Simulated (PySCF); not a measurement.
# SbSe: changing the method, part 2 of 2

PySCF 2.14.0; each run moves one setting of the base script, with the edits that it forces. Earlier steps stand in the parts before.

## (6) Revtpss (UKS)

Variant 4 changes functional: none (Hartree–Fock) → revtpss; SCF type: UHF → UKS; step after the SCF: mp2 → analyze.

input.py reads:

```python
from pyscf import gto, dft

mol = gto.M(
    atom='Sb 0 0 0; Se 0 0 2.604',
    basis='def2-svp',
    ecp={'Sb': 'def2-svp'},
    charge=0,
    spin=1,
    verbose=4,
)
mf = dft.UKS(mol, xc='revtpss')
mf.kernel()
mf.mulliken_pop()
mf.dip_moment()
print('orbital energies (hartree):', [e[max(0, n-3):n+3].round(4) for e, n in zip(mf.mo_energy, mol.nelec)])
```

Command:

```bash
> OMP_NUM_THREADS=1 python input.py
```

Output:

```text
[... 20 set-up lines left out, the same as in an earlier log ...]
******** <class 'pyscf.dft.uks.UKS'> ********
method = UKS
[... 13 set-up lines left out, the same as in an earlier log ...]
XC library pyscf.dft.libxc version 7.0.0
    S. Lehtola, C. Steigemann, M. J.T. Oliveira, and M. A.L. Marques.,  SoftwareX 7, 1–5 (2018)
XC functionals = revtpss
    J. P. Perdew, A. Ruzsinszky, G. I. Csonka, L. A. Constantin, and J. Sun.,  Phys. Rev. Lett. 103, 026403 (2009)
    J. P. Perdew, A. Ruzsinszky, G. I. Csonka, L. A. Constantin, and J. Sun.,  Phys. Rev. Lett. 106, 179902 (2011)
    J. P. Perdew, A. Ruzsinszky, G. I. Csonka, L. A. Constantin, and J. Sun.,  Phys. Rev. Lett. 103, 026403 (2009)
    J. P. Perdew, A. Ruzsinszky, G. I. Csonka, L. A. Constantin, and J. Sun.,  Phys. Rev. Lett. 106, 179902 (2011)
radial grids:
    Treutler-Ahlrichs [JCP 102, 346 (1995); DOI:10.1063/1.469408] (M4) radial grids
[... 1 set-up line left out, the same as in an earlier log ...]
becke partition: Becke, JCP 88, 2547 (1988); DOI:10.1063/1.454033
pruning grids: <function nwchem_prune>
grids dens level: 3
symmetrized grids: False
atomic radii adjust function: <function treutler_atomic_radii_adjust>
small_rho_cutoff = 0
[... 1 set-up line left out, the same as in an earlier log ...]
tot grids = 42384
init E= -2614.81206883701

[... the frontier-level lines of each cycle are left out ...]

cycle= 1 E= -2637.16618603637  delta_E= -22.4  |g|= 2.19  |ddm|= 7.17
cycle= 2 E= -2554.9980070721  delta_E= 82.2  |g|= 8.31  |ddm|= 12.7
cycle= 3 E= -2639.501568202  delta_E= -84.5  |g|= 1.02  |ddm|= 11.4
cycle= 4 E= -2638.95356365099  delta_E= 0.548  |g|= 1.16  |ddm|= 3.04
cycle= 5 E= -2640.41768196568  delta_E= -1.46  |g|= 0.427  |ddm|= 2.36
cycle= 6 E= -2640.60461045001  delta_E= -0.187  |g|= 0.119  |ddm|= 0.715
cycle= 7 E= -2640.61390298753  delta_E= -0.00929  |g|= 0.0434  |ddm|= 0.203
cycle= 8 E= -2640.61390878629  delta_E= -5.8e-06  |g|= 0.0379  |ddm|= 0.0899
cycle= 9 E= -2640.61538321033  delta_E= -0.00147  |g|= 0.00322  |ddm|= 0.0578
cycle= 10 E= -2640.61545277982  delta_E= -6.96e-05  |g|= 0.00295  |ddm|= 0.0241
cycle= 11 E= -2640.61554946153  delta_E= -9.67e-05  |g|= 0.002  |ddm|= 0.0392
cycle= 12 E= -2640.61562957061  delta_E= -8.01e-05  |g|= 0.00111  |ddm|= 0.0529
cycle= 13 E= -2640.61564926425  delta_E= -1.97e-05  |g|= 0.000368  |ddm|= 0.034
cycle= 14 E= -2640.61564989792  delta_E= -6.34e-07  |g|= 6.03e-05  |ddm|= 0.00696
cycle= 15 E= -2640.61564990252  delta_E= -4.6e-09  |g|= 3.81e-05  |ddm|= 0.000604
cycle= 16 E= -2640.6156499042  delta_E= -1.67e-09  |g|= 7.13e-06  |ddm|= 0.000134
cycle= 17 E= -2640.61564990426  delta_E= -6.18e-11  |g|= 1.27e-06  |ddm|= 1.88e-05
Extra cycle  E= -2640.61564990421  delta_E= 4.82e-11  |g|= 7.34e-06  |ddm|= 1.22e-05
converged SCF energy = -2640.61564990421  <S^2> = 0.80353567  2S+1 = 2.0528377
 ** Mulliken pop       alpha | beta **
pop of  0 Sb 4s        1.05513 | 1.05515
pop of  0 Sb 5s       -0.03684 | -0.03671
pop of  0 Sb 6s        0.69288 | 0.70118
pop of  0 Sb 7s        0.26608 | 0.25452
pop of  0 Sb 4px       0.48123 | 0.50057
pop of  0 Sb 4py       0.49452 | 0.50067
pop of  0 Sb 4pz       0.49316 | 0.49421
pop of  0 Sb 5px       0.52495 | 0.50046
pop of  0 Sb 5py       0.50771 | 0.50002
pop of  0 Sb 5pz       0.50949 | 0.50831
pop of  0 Sb 6px       0.50116 | 0.11241
pop of  0 Sb 6py       0.23914 | 0.11268
pop of  0 Sb 6pz       0.27458 | 0.25370
pop of  0 Sb 7px       0.46336 | 0.13250
pop of  0 Sb 7py       0.23696 | 0.12317
pop of  0 Sb 7pz       0.15878 | 0.14348
pop of  0 Sb 4dxy      0.97385 | 0.97643
pop of  0 Sb 4dyz      0.97431 | 0.97541
pop of  0 Sb 4dz^2     0.97370 | 0.97508
pop of  0 Sb 4dxz      0.97433 | 0.97613
pop of  0 Sb 4dx2-y2    0.97389 | 0.97646
pop of  0 Sb 5dxy      0.02615 | 0.02362
pop of  0 Sb 5dyz      0.03162 | 0.03163
pop of  0 Sb 5dz^2     0.03799 | 0.03548
pop of  0 Sb 5dxz      0.03601 | 0.03141
pop of  0 Sb 5dx2-y2    0.02612 | 0.02377
pop of  1 Se 1s        0.99997 | 0.99997
pop of  1 Se 2s        0.99984 | 0.99984
pop of  1 Se 3s        0.99651 | 0.99650
pop of  1 Se 4s        0.72916 | 0.72743
pop of  1 Se 5s        0.25799 | 0.26136
pop of  1 Se 2px       0.99952 | 0.99944
pop of  1 Se 2py       0.99938 | 0.99944
pop of  1 Se 2pz       0.99938 | 0.99939
pop of  1 Se 3px       0.99621 | 0.99523
pop of  1 Se 3py       0.99439 | 0.99514
pop of  1 Se 3pz       0.99463 | 0.99477
pop of  1 Se 4px       0.41533 | 0.30706
pop of  1 Se 4py       0.23517 | 0.31797
pop of  1 Se 4pz       0.27656 | 0.29066
pop of  1 Se 5px       0.55632 | 0.44194
pop of  1 Se 5py       0.33070 | 0.44131
pop of  1 Se 5pz       0.31500 | 0.33919
pop of  1 Se 3dxy      0.81542 | 0.81548
pop of  1 Se 3dyz      0.81499 | 0.81467
pop of  1 Se 3dz^2     0.81509 | 0.81504
pop of  1 Se 3dxz      0.81530 | 0.81546
pop of  1 Se 3dx2-y2    0.81543 | 0.81549
pop of  1 Se 4dxy      0.17663 | 0.17661
pop of  1 Se 4dyz      0.17709 | 0.17722
pop of  1 Se 4dz^2     0.17695 | 0.17696
pop of  1 Se 4dxz      0.17672 | 0.17659
pop of  1 Se 4dx2-y2    0.17662 | 0.17662
pop of  1 Se 5dxy      0.00795 | 0.00794
pop of  1 Se 5dyz      0.01136 | 0.01067
pop of  1 Se 5dz^2     0.01396 | 0.01400
pop of  1 Se 5dxz      0.01222 | 0.01081
pop of  1 Se 5dx2-y2    0.00795 | 0.00805
In total            29.00000 | 28.00000
 ** Mulliken atomic charges   ( Nelec_alpha | Nelec_beta ) **
charge of  0Sb =      0.22799  (    11.89026     10.88175 )
charge of  1Se =     -0.22799  (    17.10974     17.11825 )
Dipole moment(X, Y, Z, Debye):  0.00000,  0.00000, -2.35610
orbital energies (hartree): [array([-0.2399, -0.2397, -0.1774, -0.1741, -0.0762,  0.1481]), array([-0.2665, -0.2396, -0.2185, -0.1617, -0.1398, -0.0668])]
```

Run time: 11 s. Hardware: 1 thread of Arm Neoverse V2, shared host.

Result: E(SCF) = -2640.615650 Eh, ⟨S²⟩ = 0.804, μ = 2.36 D.

## (7) Comparison

The summary covers parts 1 to 2.

```
                run  E(SCF) (hartree)  from base (eV)  cycles  gap, α spin (eV)  SCF dipole (D)                           after the SCF
               base      -2638.794524               0      24              6.75            3.74              MP2 correlation -10.561 eV
                MP2      -2638.794524          0.0000      24              6.75            3.74  MP2 correlation -9.182 eV, core frozen
population analysis      -2638.794524          0.0000      24              6.75            3.74                                     n/a
      frequency run      -2638.794524          0.0000      24              6.75            3.74                   highest mode 186 cm⁻¹
      revtpss (UKS)      -2640.615650  not comparable      17              0.09            2.36                                     n/a
```

Wall time on 1 thread of Arm Neoverse V2, shared host, start-up included: base 1.6 s; MP2 1.4 s; population analysis 1.2 s; frequency run 21 s; revtpss (UKS) 11 s.

A lower total energy from another functional means nothing by itself. The dearest run is “frequency run”, at 21 s against 1.6 s.
